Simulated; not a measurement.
# C₃H₃F₂GaO₂: a spread of methods and bases, part 2 of 2

Gaussian basis; the settings change from run to run. Earlier steps stand in the parts before.

## 7. SPW92/def2-SVP

in.yaml reads:

```yaml
crystal:
  periodic: [false, false, false]
  atoms:
    - {symbol: F, position_ang: [-0.787123, -2.075626, 2.084339]}
    - {symbol: Ga, position_ang: [0.431559, -1.075286, 1.340965]}
    - {symbol: F, position_ang: [2.069043, -1.144581, 1.934171]}
    - {symbol: O, position_ang: [-0.158987, 0.727368, 1.310034]}
    - {symbol: C, position_ang: [-0.422934, 1.342339, 0.232685]}
    - {symbol: C, position_ang: [-0.332422, 0.843492, -1.060411]}
    - {symbol: C, position_ang: [0.077638, -0.449636, -1.358416]}
    - {symbol: O, position_ang: [0.421721, -1.351678, -0.535938]}
    - {symbol: H, position_ang: [-0.755667, 2.376504, 0.363472]}
    - {symbol: H, position_ang: [-0.594576, 1.497771, -1.879777]}
    - {symbol: H, position_ang: [0.117147, -0.747666, -2.410524]}
basis:
  gaussian: {orbitals: def2-SVP}
hamiltonian: {xc: {name: SPW92}}
```

Started as:

```sh
$ dft run in.yaml --threads 4 --pin off --events-out ev --progress --plain --max-ram 11315MiB
```

The program printed:

```text
Functional definition: SPW92
  name "SPW92"
  cite "Dirac, Proc. Camb. Phil. Soc. 26, 376 (1930) doi:10.1017/S0305004100016108"
  cite "Slater, Phys. Rev. 81, 385 (1951) doi:10.1103/PhysRev.81.385"
  cite "Perdew & Wang, Phys. Rev. B 45, 13244 (1992) doi:10.1103/PhysRevB.45.13244"
  exchange = slater_x
  correlation = pw_c
1585 factors; their error is unknown
mean field evaluation 1: about -64866.7253 eV, gradient 8.1e1 eV
mean field evaluation 2: about -64838.3738 eV, gradient 1.6e2 eV
mean field evaluation 4: about -64878.3319 eV, gradient 6.5e0 eV
mean field evaluation 8: about -64878.4209 eV, gradient 6.5e-2 eV
mean field evaluation 16: about -64878.3290 eV, gradient 2.3e-4 eV
mean field -64878.32897615 eV, -2384.2346137625 hartree, gradient 3.0e-5 eV, S^2 0.000000; 0 other end points of the search recorded, 0 dependent functions left out
reference -64878.32901902 eV, -2384.2346153380 hartree; 43, 43 occupied and 102, 102 virtual orbitals, 1585 factors
Total energy: -64878.32901902 eV, -2384.2346153380 hartree
```

Run time: 0.55 s. Hardware: 4 threads of Intel Xeon 6975P-C, shared host.

## 8. r2SCAN0/aug-cc-pVDZ

Set apart from the defaults: multiplicity 3, atoms shaken by 0.03 Å, a point charge of 1.00 e beside it, D3(BJ) with three-body dispersion, high accuracy.

in.yaml reads:

```yaml
crystal:
  periodic: [false, false, false]
  atoms:
    - {symbol: F, position_ang: [-0.792371, -2.042309, 2.052059]}
    - {symbol: Ga, position_ang: [0.454496, -1.074146, 1.319219]}
    - {symbol: F, position_ang: [2.099480, -1.077857, 1.934321]}
    - {symbol: O, position_ang: [-0.172495, 0.746742, 1.387340]}
    - {symbol: C, position_ang: [-0.403203, 1.318283, 0.191538]}
    - {symbol: C, position_ang: [-0.315542, 0.834550, -1.083140]}
    - {symbol: C, position_ang: [0.156618, -0.487783, -1.321658]}
    - {symbol: O, position_ang: [0.399986, -1.319415, -0.502978]}
    - {symbol: H, position_ang: [-0.750863, 2.383245, 0.383186]}
    - {symbol: H, position_ang: [-0.592130, 1.445728, -1.917933]}
    - {symbol: H, position_ang: [0.073145, -0.724898, -2.405592]}
basis:
  gaussian: {orbitals: aug-cc-pVDZ, point_charges: [{charge: 1.00, position_ang: [6.349, -0.135, -0.682]}]}
magnetization: {spin_polarized: true, initial_magnetization: 2}
hamiltonian: {xc: {name: r2SCAN0}, dispersion: d3bjatm}
accuracy: high
output: {forces: true}
```

Same command.

The program printed, shortened:

```text
Functional definition: r2SCAN0
  name "r2SCAN0"
  cite "Bursch, Neugebauer, Ehlert & Grimme, J. Chem. Phys. 156, 134105 (2022) doi:10.1063/5.0086040"
  cite "Furness, Kaplan, Ning, Perdew & Sun, J. Phys. Chem. Lett. 11, 8208 (2020) doi:10.1021/acs.jpclett.0c02405"
  cite "Furness, Kaplan, Ning, Perdew & Sun, J. Phys. Chem. Lett. 11, 9248 (2020) doi:10.1021/acs.jpclett.0c03077"
  parent r2scan
[...]
4443 factors; integrals over basis functions are off by at most 4.6e-9 eV
[...]
mean field -65057.91099521 eV, -2390.8341312382 hartree, gradient 7.6e-8 eV, S^2 2.011714; 2 other end points of the search recorded, 0 dependent functions left out
[...]
reference -65057.91100478 eV, -2390.8341315897 hartree; 44, 42 occupied and 180, 182 virtual orbitals, 4443 factors
Total energy: -65057.99527510 eV, -2390.8372284669 hartree
[...]
Atom 1 at     0.454496    -1.074146     1.319219 Å, force    -0.496711     0.454475     1.358004 eV/Å
Atom 2 at     2.099480    -1.077857     1.934321 Å, force     0.024094    -0.055022    -0.281232 eV/Å
Atom 3 at    -0.172495     0.746742     1.387340 Å, force     0.302875    -0.623453    -2.445093 eV/Å
Atom 4 at    -0.403203     1.318283     0.191538 Å, force    -1.314160     4.094590     5.084685 eV/Å
Atom 5 at    -0.315542     0.834550    -1.083140 Å, force     0.790257    -1.788762    -0.188976 eV/Å
Atom 6 at     0.156618    -0.487783    -1.321658 Å, force    -1.904605     4.687546    -7.529305 eV/Å
Atom 7 at     0.399986    -1.319415    -0.502978 Å, force     1.799432    -5.184058     4.453376 eV/Å
Atom 8 at    -0.750863     2.383245     0.383186 Å, force     0.417022    -1.244781    -0.695395 eV/Å
Atom 9 at    -0.592130     1.445728    -1.917933 Å, force    -0.162198     0.356132    -0.350658 eV/Å
Atom 10 at     0.073145    -0.724898    -2.405592 Å, force     0.355895    -0.584402     0.560754 eV/Å
Dipole moment:    -0.484844     0.769456    -1.117407 e Å
```

Wall time 41 s (4 threads of Intel Xeon 6975P-C, shared host); peak memory 2.6 GiB.

Largest force 9.071 eV/Å, dipole 6.92 D, ⟨S²⟩ 2.012.

## 9. wPBEh/def2-SVPD

in.yaml reads:

```yaml
crystal:
  periodic: [false, false, false]
  atoms:
    - {symbol: F, position_ang: [-0.787123, -2.075626, 2.084339]}
    - {symbol: Ga, position_ang: [0.431559, -1.075286, 1.340965]}
    - {symbol: F, position_ang: [2.069043, -1.144581, 1.934171]}
    - {symbol: O, position_ang: [-0.158987, 0.727368, 1.310034]}
    - {symbol: C, position_ang: [-0.422934, 1.342339, 0.232685]}
    - {symbol: C, position_ang: [-0.332422, 0.843492, -1.060411]}
    - {symbol: C, position_ang: [0.077638, -0.449636, -1.358416]}
    - {symbol: O, position_ang: [0.421721, -1.351678, -0.535938]}
    - {symbol: H, position_ang: [-0.755667, 2.376504, 0.363472]}
    - {symbol: H, position_ang: [-0.594576, 1.497771, -1.879777]}
    - {symbol: H, position_ang: [0.117147, -0.747666, -2.410524]}
basis:
  gaussian: {orbitals: def2-SVPD}
hamiltonian: {xc: {name: wPBEh}}
output: {forces: true}
```

Launched as before.

The program printed, shortened:

```text
Functional definition: wPBEh
  name "wPBEh"
  cite "Heyd, Scuseria & Ernzerhof, J. Chem. Phys. 118, 8207 (2003) doi:10.1063/1.1564060"
  cite "Krukau, Vydrov, Izmaylov & Scuseria, J. Chem. Phys. 125, 224106 (2006) doi:10.1063/1.2404663"
  cite "Heyd & Scuseria, J. Chem. Phys. 120, 7274 (2004) doi:10.1063/1.1668634"
  cite "Ernzerhof & Perdew, J. Chem. Phys. 109, 3313 (1998) doi:10.1063/1.476928"
  cite "Perdew, Burke & Ernzerhof, Phys. Rev. Lett. 77, 3865 (1996) doi:10.1103/PhysRevLett.77.3865"
  parent pbe
[...]
1889 factors; their error is unknown
172 factors; integrals over basis functions are off by at most 4.6e-7 eV
[...]
mean field -65034.74810888 eV, -2389.9829108659 hartree, gradient 2.5e-5 eV, S^2 0.000000; 0 other end points of the search recorded, 0 dependent functions left out
[...]
Atom 1 at     0.431559    -1.075286     1.340965 Å, force    -0.037965     0.096925    -0.120962 eV/Å
Atom 2 at     2.069043    -1.144581     1.934171 Å, force     0.286972    -0.017319     0.109709 eV/Å
Atom 3 at    -0.158987     0.727368     1.310034 Å, force     0.037104    -0.097831     0.096198 eV/Å
Atom 4 at    -0.422934     1.342339     0.232685 Å, force    -0.017555     0.079302     0.144203 eV/Å
Atom 5 at    -0.332422     0.843492    -1.060411 Å, force     0.001096    -0.003157     0.003772 eV/Å
Atom 6 at     0.077638    -0.449636    -1.358416 Å, force     0.046274    -0.147945    -0.057692 eV/Å
Atom 7 at     0.421721    -1.351678    -0.535938 Å, force     0.030324    -0.073509     0.117922 eV/Å
Atom 8 at    -0.755667     2.376504     0.363472 Å, force    -0.073658     0.228916     0.025012 eV/Å
Atom 9 at    -0.594576     1.497771    -1.879777 Å, force    -0.070768     0.176672    -0.221192 eV/Å
Atom 10 at     0.117147    -0.747666    -2.410524 Å, force     0.007486    -0.062314    -0.233467 eV/Å
Dipole moment:    -0.319905     0.807779    -1.010469 e Å
```

Run time: 4.3 s. Hardware: 4 threads of Intel Xeon 6975P-C, shared host; peak memory 0.91 GiB.

Largest force 0.308 eV/Å, dipole 6.40 D.

## 10. CAM-B3LYP/aug-cc-pVTZ

This run has charge +1, multiplicity 2, atoms shaken by 0.08 Å, a point charge of -1.00 e beside it.

in.yaml reads:

```yaml
crystal:
  periodic: [false, false, false]
  atoms:
    - {symbol: F, position_ang: [-0.769917, -1.907282, 1.964150]}
    - {symbol: Ga, position_ang: [0.593061, -1.064430, 1.251158]}
    - {symbol: F, position_ang: [2.165085, -1.143248, 2.042139]}
    - {symbol: O, position_ang: [-0.131800, 0.905073, 1.359619]}
    - {symbol: C, position_ang: [-0.336435, 1.260769, 0.180642]}
    - {symbol: C, position_ang: [-0.328159, 0.862844, -1.015905]}
    - {symbol: C, position_ang: [0.004758, -0.399089, -1.342817]}
    - {symbol: O, position_ang: [0.465776, -1.191630, -0.520340]}
    - {symbol: H, position_ang: [-0.685385, 2.373572, 0.266016]}
    - {symbol: H, position_ang: [-0.669842, 1.599958, -1.834155]}
    - {symbol: H, position_ang: [0.198134, -0.737959, -2.376509]}
basis:
  gaussian: {orbitals: aug-cc-pVTZ, point_charges: [{charge: -1.00, position_ang: [7.154, 0.312, 0.213]}]}
total_charge: 1
magnetization: {spin_polarized: true, initial_magnetization: 1}
hamiltonian: {xc: {name: CAM-B3LYP}}
output: {forces: true}
```

Launched as before.

The program printed, shortened:

```text
Functional definition: CAM-B3LYP
  name "CAM-B3LYP"
  cite "Yanai, Tew & Handy, Chem. Phys. Lett. 393, 51 (2004) doi:10.1016/j.cplett.2004.06.011"
  cite "Iikura, Tsuneda, Yanai & Hirao, J. Chem. Phys. 115, 3540 (2001) doi:10.1063/1.1383587"
  cite "Becke, Phys. Rev. A 38, 3098 (1988) doi:10.1103/PhysRevA.38.3098"
  cite "Lee, Yang & Parr, Phys. Rev. B 37, 785 (1988) doi:10.1103/PhysRevB.37.785"
  cite "Vosko, Wilk & Nusair, Can. J. Phys. 58, 1200 (1980) doi:10.1139/p80-159"
[...]
  # Exact exchange under (alpha + beta erf(omega r))/r, Becke's under what is left of 1/r.
[...]
2112 factors; their error is unknown
668 factors; integrals over basis functions are off by at most 3.4e-5 eV
[...]
mean field -65063.91022257 eV, -2391.0545987771 hartree, gradient 1.7e-5 eV, S^2 0.781651; 2 other end points of the search recorded, 0 dependent functions left out
[...]
Atom 1 at     0.593061    -1.064430     1.251158 Å, force     1.201681    -0.718199     4.785443 eV/Å
Atom 2 at     2.165085    -1.143248     2.042139 Å, force    -1.381607     0.216628    -0.979302 eV/Å
Atom 3 at    -0.131800     0.905073     1.359619 Å, force     1.010401    -2.954104    -0.894076 eV/Å
Atom 4 at    -0.336435     1.260769     0.180642 Å, force    -1.736228     9.175177     8.971112 eV/Å
Atom 5 at    -0.328159     0.862844    -1.015905 Å, force    -1.793445     0.797224    -8.254262 eV/Å
Atom 6 at     0.004758    -0.399089    -1.342817 Å, force     2.335389    -3.800500    -2.935257 eV/Å
Atom 7 at     0.465776    -1.191630    -0.520340 Å, force    -0.124201    -0.779236    -1.095339 eV/Å
Atom 8 at    -0.685385     2.373572     0.266016 Å, force     0.211225    -1.492973    -0.430666 eV/Å
Atom 9 at    -0.669842     1.599958    -1.834155 Å, force     0.910885    -1.332483     1.343045 eV/Å
Atom 10 at     0.198134    -0.737959    -2.376509 Å, force    -0.773720     0.384634     0.115630 eV/Å
Dipole moment:    -0.403271     1.321813    -2.034584 e Å
```

It took 68 s on 4 threads of Intel Xeon 6975P-C, shared host; peak memory 5.2 GiB.

Largest force 12.949 eV/Å, ⟨S²⟩ 0.782.

## 11. The runs in one table

| level | charge | multiplicity | geometry | functions | energy (eV) | time |
| --- | --- | --- | --- | --- | --- | --- |
| SPW92/ANO-RCC-VTZP | 0 | 1 | relaxed | 295 | -65423.745 | 2.6 s |
| SPW92/def2-mTZVPP | 0 | 1 | relaxed | 204 | -64899.783 | 1.1 s |
| RPA/def2-mTZVP | 0 | 1 | relaxed | 188 | -65016.758 | 5.5 s |
| wPBEh/def2-TZVPD | 0 | 1 | shaken | 352 | -65055.280 | 8.5 s |
| B2PLYP/cc-pVTZ-DK | 0 | 3 | relaxed | 295 | -65578.279 | 11 s |
| SPW92/def2-SVP | 0 | 1 | relaxed | 145 | -64878.329 | 0.55 s |
| r2SCAN0/aug-cc-pVDZ | 0 | 3 | shaken, point charge | 224 | -65057.995 | 41 s |
| wPBEh/def2-SVPD | 0 | 1 | relaxed | 214 | -65034.748 | 4.3 s |
| CAM-B3LYP/aug-cc-pVTZ | 1 | 2 | shaken, point charge | 450 | -65063.910 | 68 s |

## 12. Results

What follows sums up all 2 parts.

| quantity | value |
| --- | --- |
| runs | 9 |
| quickest | SPW92/def2-SVP, 0.55 s |
| slowest | CAM-B3LYP/aug-cc-pVTZ, 68 s |
| spread of total energies, same state and geometry | 545.4 eV |
| dipole, same state and geometry | 6.06 to 6.40 D |

Run time spans a factor of 124, from SPW92/def2-SVP to CAM-B3LYP/aug-cc-pVTZ. The jobs differ in tasks and options as well as level. Some of these runs are scalar-relativistic and others not, which shifts the totals of all-electron atoms past neon by several eV an atom and more; core potentials, where a basis has them, take the core out of the total altogether. At the PBE0-D4/def2-TZVP geometry and in the same state, the sound runs without point charges leave forces up to 0.57 eV/Å (SPW92/def2-mTZVPP), against 3.4 eV/Å where the atoms were moved.
